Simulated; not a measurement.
# BN: shifting one sublattice, part 2 of 2

The task, for BN: measure how stiffly every N atom is held.

DFT PBE+D3(BJ), scalar-relativistic, plane waves, PAW. Earlier steps stand in the parts before.

## (9) x = 0.438 Å

input.yaml

```yaml
crystal:
  lattice:
    - [2.5039917043, 0.0, 0.0]
    - [-1.2519958522, 2.1685204268, 0.0]
    - [0.0, 0.0, 6.6612]
  atoms:
    - { symbol: B, position: [0.3333333333, 0.6666666667, 0.25] }
    - { symbol: B, position: [0.6666666667, 0.3333333333, 0.75] }
    - { symbol: "N", position: [0.1315828704, 0.5657914352, 0.75] }
    - { symbol: "N", position: [0.4649162037, 0.2324581019, 0.25] }
basis:
  ecutwfc: 300.0
kpoints:
  mp_grid: { grid: [12, 12, 4] }
hamiltonian:
  xc: pbe
  dispersion: d3bj
scf:
  occupations: { method: gaussian, width: 0.05 }
output:
  forces: true
  stress: true
  eigenvalues: true
```

Launch:

```bash
$ dft run input.yaml --threads 1 --pin off --max-ram 2560MiB --backend cpu --events-out ev --progress --plain --runs-dir out
```

Output (excerpt; [...] marks lines left out):

```text
Warning: basis.ecutwfc = 300 eV is below the records' recommended 420 eV, and the density's cutoff is lower with it unless basis.ecutrho_ratio is high enough to keep the records' density cutoff: compare with a run at a higher cutoff
Warning: RAYON_NUM_THREADS=1 ignored (pool sized by the plan → 1); use --threads N
[...]
Pseudopotentials: kind: paw
Pseudopotential: B, paw, valence charge 3, recommended cutoff 420 eV (normal), B.paw
Pseudopotential: N, paw, valence charge 5, recommended cutoff 420 eV (normal), N.paw
Functional definition: PBE
[...]
Crystal: 4 atoms, lattice volume = 36.170 Å³
Basis set: ecut = 300 eV, 427 PW (Γ), exchange–correlation on 30×30×80 points (8 copies of the dense FFT grid, shifted against one another)
Bands: 12, of which v1, the nominal top of the filled ones, is band 8 counted from 1 (7 counted from 0)
Symmetry: 4 space group operations
Space group: Amm2 (ITA 38), of the structure as read, at distance tolerance 3.3e-5 Å
k-points: 129 of 576 (time reversal used)
[...]
SCF iter   1: F=—  HF=-1075.355188 eV  |F-HF|=—  |Δ(HF+E_count)|=         —  Δρ=1.50e-2  dr2=2.09e-2  ethr=1.77e-3  ⟨swp⟩=6.3  Hψ=9445  notcnv=0
[...]
SCF iter   7: F=-1075.368374 eV  HF=-1075.368374 eV  |F-HF|=6.53e-9  |Δ(HF+E_count)|=   1.95e-9  Δρ=5.16e-6  dr2=4.29e-9  ethr=6.25e-10  ⟨swp⟩=4.2  Hψ=5223  notcnv=0
[...]
SCF converged after 7 iterations
Free energy (F): -1075.368374 eV
[...]
E sigma→0 (E₀):  -1075.368374 eV
Fermi energy:    7.251093 eV
[...]
--- Forces (eV/Å), atoms counted from 1 ---
  atom   1  B     -4.64131971    -2.67966718     0.00000000
  atom   2  B    -41.56319636   -23.99652261     0.00000000
  atom   3  N     41.57451865    24.00305954    -0.00000000
  atom   4  N      4.62991891     2.67308493    -0.00000000
[...]
--- Stress (GPa, compression-positive) ---
      158.747195      65.086207       0.000000
       65.086207      83.592117       0.000000
        0.000000       0.000000      -0.461913
  P = ⅓ Tr σ = 80.6258 GPa (806.258 kbar)
--- Band table (eV; the first three rows and the last of 129) ---
  k-point 0: bands = ["-13.2745", "-12.8836", "-1.9464", "-1.3116", "-0.0841", "-0.0127", "5.7682", "6.3852", "9.7599", "13.5755", "13.6033", "14.7947"]
[...]
```

Run time: 3.5 s. Hardware: 1 thread of Intel Xeon at 2.70GHz, shared host; peak memory 0.34 GiB.

## (10) Point x = 0.312 Å

Edit input.yaml of step 9 so:

```diff
@@ -8,4 +8,4 @@
     - { symbol: B, position: [0.6666666667, 0.3333333333, 0.75] }
-    - { symbol: "N", position: [0.1315828704, 0.5657914352, 0.75] }
-    - { symbol: "N", position: [0.4649162037, 0.2324581019, 0.25] }
+    - { symbol: "N", position: [0.1892258598, 0.5946129299, 0.75] }
+    - { symbol: "N", position: [0.5225591931, 0.2612795966, 0.25] }
 basis:
```

Launch:

```bash
$ dft run input.yaml --threads 1 --pin off --max-ram 2560MiB --backend cpu --events-out ev --progress --plain --runs-dir out
```

Output (excerpt; [...] marks lines left out):

```text
Warning: basis.ecutwfc = 300 eV is below the records' recommended 420 eV, and the density's cutoff is lower with it unless basis.ecutrho_ratio is high enough to keep the records' density cutoff: compare with a run at a higher cutoff
Warning: RAYON_NUM_THREADS=1 ignored (pool sized by the plan → 1); use --threads N
[...]
[... 4 set-up lines as earlier in the session ...]
[...]
Crystal: 4 atoms, lattice volume = 36.170 Å³
Basis set: ecut = 300 eV, 427 PW (Γ), exchange–correlation on 30×30×80 points (8 copies of the dense FFT grid, shifted against one another)
Bands: 12, of which v1, the nominal top of the filled ones, is band 8 counted from 1 (7 counted from 0)
[... 2 set-up lines as earlier in the session ...]
k-points: 129 of 576 (time reversal used)
[...]
SCF iter   1: F=—  HF=-1080.403042 eV  |F-HF|=—  |Δ(HF+E_count)|=         —  Δρ=1.23e-2  dr2=1.19e-2  ethr=1.77e-3  ⟨swp⟩=6.5  Hψ=9444  notcnv=0
[...]
SCF iter   6: F=-1080.413566 eV  HF=-1080.413566 eV  |F-HF|=5.06e-8  |Δ(HF+E_count)|=   8.33e-8  Δρ=1.89e-5  dr2=9.63e-8  ethr=6.25e-10  ⟨swp⟩=6.0  Hψ=7448  notcnv=0
[...]
SCF converged after 6 iterations
Free energy (F): -1080.413566 eV
[...]
E sigma→0 (E₀):  -1080.413566 eV
Fermi energy:    7.397881 eV
[...]
--- Forces (eV/Å), atoms counted from 1 ---
  atom   1  B     -5.66087153    -3.26830570     0.00000000
  atom   2  B    -20.28441832   -11.71121438     0.00000000
  atom   3  N     20.29430155    11.71692046    -0.00000000
  atom   4  N      5.65070771     3.26243761    -0.00000000
[...]
--- Stress (GPa, compression-positive) ---
       72.637401      23.389813       0.000000
       23.389813      45.629172       0.000000
        0.000000       0.000000      -0.332693
  P = ⅓ Tr σ = 39.3113 GPa (393.113 kbar)
--- Band table (eV; the first three rows and the last of 129) ---
  k-point 0: bands = ["-13.2127", "-12.9266", "-1.7231", "-0.1481", "0.2985", "0.4597", "6.0821", "6.3558", "9.8078", "13.0651", "13.0795", "14.9461"]
[...]
```

Run time: 2.9 s. Hardware: 1 thread of Intel Xeon at 2.70GHz, shared host; peak memory 0.34 GiB.

## (11) At x = 0.188 Å

Edit input.yaml of step 10 so:

```diff
@@ -8,4 +8,4 @@
     - { symbol: B, position: [0.6666666667, 0.3333333333, 0.75] }
-    - { symbol: "N", position: [0.1892258598, 0.5946129299, 0.75] }
-    - { symbol: "N", position: [0.5225591931, 0.2612795966, 0.25] }
+    - { symbol: "N", position: [0.2468688492, 0.6234344246, 0.75] }
+    - { symbol: "N", position: [0.5802021825, 0.2901010913, 0.25] }
 basis:
```

Launch:

```bash
$ dft run input.yaml --threads 1 --pin off --max-ram 2560MiB --backend cpu --events-out ev --progress --plain --runs-dir out
```

Output (excerpt; [...] marks lines left out):

```text
Warning: basis.ecutwfc = 300 eV is below the records' recommended 420 eV, and the density's cutoff is lower with it unless basis.ecutrho_ratio is high enough to keep the records' density cutoff: compare with a run at a higher cutoff
Warning: RAYON_NUM_THREADS=1 ignored (pool sized by the plan → 1); use --threads N
[...]
[... 4 set-up lines as earlier in the session ...]
[...]
Crystal: 4 atoms, lattice volume = 36.170 Å³
Basis set: ecut = 300 eV, 427 PW (Γ), exchange–correlation on 30×30×80 points (8 copies of the dense FFT grid, shifted against one another)
Bands: 12, of which v1, the nominal top of the filled ones, is band 8 counted from 1 (7 counted from 0)
[... 2 set-up lines as earlier in the session ...]
k-points: 129 of 576 (time reversal used)
[...]
SCF iter   1: F=—  HF=-1083.247616 eV  |F-HF|=—  |Δ(HF+E_count)|=         —  Δρ=1.13e-2  dr2=1.07e-2  ethr=1.77e-3  ⟨swp⟩=6.6  Hψ=9312  notcnv=0
[...]
SCF iter   6: F=-1083.255592 eV  HF=-1083.255592 eV  |F-HF|=7.08e-8  |Δ(HF+E_count)|=   1.34e-7  Δρ=1.74e-5  dr2=9.22e-8  ethr=6.25e-10  ⟨swp⟩=5.4  Hψ=7286  notcnv=0
[...]
SCF converged after 6 iterations
Free energy (F): -1083.255592 eV
[...]
E sigma→0 (E₀):  -1083.255592 eV
Fermi energy:    6.962582 eV
[...]
--- Forces (eV/Å), atoms counted from 1 ---
  atom   1  B     -4.92307903    -2.84234100     0.00000000
  atom   2  B     -9.22837271    -5.32800347     0.00000000
  atom   3  N      9.23339531     5.33090327    -0.00000000
  atom   4  N      4.91794760     2.83937837    -0.00000000
[...]
--- Stress (GPa, compression-positive) ---
       25.539922       5.665630       0.000000
        5.665630      18.997816       0.000000
        0.000000       0.000000      -0.248592
  P = ⅓ Tr σ = 14.7630 GPa (147.630 kbar)
--- Band table (eV; the first three rows and the last of 129) ---
  k-point 0: bands = ["-13.1583", "-12.8782", "-1.5701", "0.5141", "1.2151", "1.4264", "5.3717", "5.4908", "9.8934", "13.7216", "13.8498", "14.9976"]
[...]
```

It took 3 s on 1 thread of Intel Xeon at 2.70GHz, shared host; peak memory 0.34 GiB.

## (12) Point x = 0.062 Å

Edit input.yaml of step 11 so:

```diff
@@ -8,4 +8,4 @@
     - { symbol: B, position: [0.6666666667, 0.3333333333, 0.75] }
-    - { symbol: "N", position: [0.2468688492, 0.6234344246, 0.75] }
-    - { symbol: "N", position: [0.5802021825, 0.2901010913, 0.25] }
+    - { symbol: "N", position: [0.3045118386, 0.6522559193, 0.75] }
+    - { symbol: "N", position: [0.637845172, 0.318922586, 0.25] }
 basis:
```

Launch:

```bash
$ dft run input.yaml --threads 1 --pin off --max-ram 2560MiB --backend cpu --events-out ev --progress --plain --runs-dir out
```

Output (excerpt; [...] marks lines left out):

```text
Warning: basis.ecutwfc = 300 eV is below the records' recommended 420 eV, and the density's cutoff is lower with it unless basis.ecutrho_ratio is high enough to keep the records' density cutoff: compare with a run at a higher cutoff
Warning: RAYON_NUM_THREADS=1 ignored (pool sized by the plan → 1); use --threads N
[...]
[... 4 set-up lines as earlier in the session ...]
[...]
Crystal: 4 atoms, lattice volume = 36.170 Å³
Basis set: ecut = 300 eV, 427 PW (Γ), exchange–correlation on 30×30×80 points (8 copies of the dense FFT grid, shifted against one another)
Bands: 12, of which v1, the nominal top of the filled ones, is band 8 counted from 1 (7 counted from 0)
[... 2 set-up lines as earlier in the session ...]
k-points: 129 of 576 (time reversal used)
[...]
SCF iter   1: F=—  HF=-1084.593750 eV  |F-HF|=—  |Δ(HF+E_count)|=         —  Δρ=1.11e-2  dr2=1.22e-2  ethr=1.77e-3  ⟨swp⟩=6.4  Hψ=9134  notcnv=0
[...]
SCF iter   6: F=-1084.600080 eV  HF=-1084.600080 eV  |F-HF|=1.39e-9  |Δ(HF+E_count)|=   9.44e-8  Δρ=3.14e-6  dr2=3.13e-9  ethr=6.01e-10  ⟨swp⟩=2.5  Hψ=5712  notcnv=0
[...]
SCF converged after 6 iterations
Free energy (F): -1084.600080 eV
[...]
E sigma→0 (E₀):  -1084.600080 eV
Fermi energy:    6.798383 eV
[...]
--- Forces (eV/Å), atoms counted from 1 ---
  atom   1  B     -2.09173575    -1.20766420     0.00000000
  atom   2  B     -2.51920620    -1.45446438     0.00000000
  atom   3  N      2.51986307     1.45484362    -0.00000000
  atom   4  N      2.09107540     1.20728294    -0.00000000
[...]
--- Stress (GPa, compression-positive) ---
        5.262350       0.469801       0.000000
        0.469801       4.719870       0.000000
        0.000000       0.000000      -0.182084
  P = ⅓ Tr σ = 3.2667 GPa (32.667 kbar)
--- Band table (eV; the first three rows and the last of 129) ---
  k-point 0: bands = ["-13.1192", "-12.8365", "-1.4900", "0.6268", "2.6711", "2.6921", "4.1118", "4.1290", "9.9337", "15.0080", "15.3687", "15.4314"]
[...]
```

Run time: 2.7 s. Hardware: 1 thread of Intel Xeon at 2.70GHz, shared host; peak memory 0.34 GiB.

## (13) All points together

Collected from the runs (energy zero: the undisturbed cell):

```
 x (Å)  ΔE (meV/cell)  force on the moved atoms (eV/Å)  pressure (GPa)  gap on the mesh (eV)
-0.500        13302.6                           72.721           109.4                  1.78
-0.250         2721.2                           22.533            25.2                  2.35
 0.000            0.0                            0.000             1.9                  4.28
 0.062          166.2                           -5.324             3.3                  4.19
 0.125          666.9                          -10.719             7.5                  3.83
 0.188         1510.7                          -16.341            14.8                  2.94
 0.312         4352.7                          -29.959            39.3                  2.09
 0.375         6514.3                          -39.717            57.5                  1.81
 0.438         9397.9                          -53.352            80.6                  1.73
```

Not run, since symmetry makes them alike: 0.500 repeats -0.500, -0.375 repeats 0.375, 0.250 repeats -0.250, -0.125 repeats 0.125. Energy, pressure and gap are the same there.

## (14) Summary of results

What follows sums up all 2 parts.

| quantity | value |
| --- | --- |
| force constant along x, from the points at -0.250, 0 and 0.062 Å | 86.18 eV/Å² for the 2 moved atoms together |

Cutoff, mesh or smearing here differ from converged choices, so read the numbers with care. Near the site the force constant is 86.18 eV/Å² for the 2 atoms together, 43.09 on average. The step of 0.25 Å is wide, so anharmonic terms mix in. No sampled point lies below the undisturbed cell. The gap on the mesh stays between 1.73 and 4.28 eV. In some runs cutoff or mesh lie under the advised values, so their numbers carry a basis error. Where forces pass 15 eV/Å atoms stand far too close, the PAW spheres overlap strongly and those numbers are rough.
